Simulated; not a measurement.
## EuCuO2 under changes of volume

One of the cells (16.233 Å³/atom); the others are scaled copies at fixed shape and fractional positions:

```xyz
4
Lattice="1.8150 1.0479 5.6900 -1.8150 1.0479 5.6900 0.0000 -2.0958 5.6900" Properties=species:S:1:pos:R:3 pbc="T T T"
Eu    0.0000    0.0000    8.5350
Cu    0.0000    0.0000    0.0000
O     0.0000    0.0000   15.2264
O     0.0000    0.0000    1.8436
```

* Program: an electronic-structure code
* Functional: PBE
* Potentials or basis: built-in PAW
* Cutoff: 420 eV (not typed: the program's choice for these potentials)
* k mesh: 9 × 9 × 9
* Occupations: fermi-dirac, width 0.05 eV
* Spin: collinear spin, ferromagnetic start
* Starting moments: [7.0, 0.6, 0.0, 0.0] μB

```csv
volume (Å³/atom),energy over the lowest point (meV/atom),pressure (GPa),largest force (eV/Å)
15.259,?,?,?
15.584,23.40,7.7,1.013
15.908,10.68,5.0,1.035
16.233,3.04,2.6,1.054
16.558,0.00,0.5,1.072
16.882,1.04,-1.4,1.087
17.207,5.78,-3.1,1.101
```

Question: What does the run at 15.259 Å³/atom give?

Answer: Energy over the lowest point 41.81 meV/atom; pressure 10.6 GPa; largest force 0.988 eV/Å.

Worked out: A Birch-Murnaghan fit of order 3 (a polynomial in V^(-2/3)) to the other rows has its minimum at 16.63 Å³/atom with B0 = V·E''(V) = 101 GPa and B' = 4.6 at fixed shape and positions, which overstates the stiffness. It gives 41.88 meV/atom at 15.259 Å³/atom, against the run's 41.81, and -dE/dV = 10.6 GPa, against 10.6.

Energies are extrapolated to zero smearing.

Timing: 7 timed runs behind this (PBE single point; inputs of 4 atoms) needed 13 to 15 s of wall time each (median 14 s), on 2 threads of Intel Xeon Platinum 8488C (Sapphire Rapids). Launch command: `dft run input.yaml --threads 2 --pin off --max-ram 5120MiB --backend cpu --events-out ev --progress --plain --runs-dir out`. The hosts were shared, so the times are rough. The program was a development build.
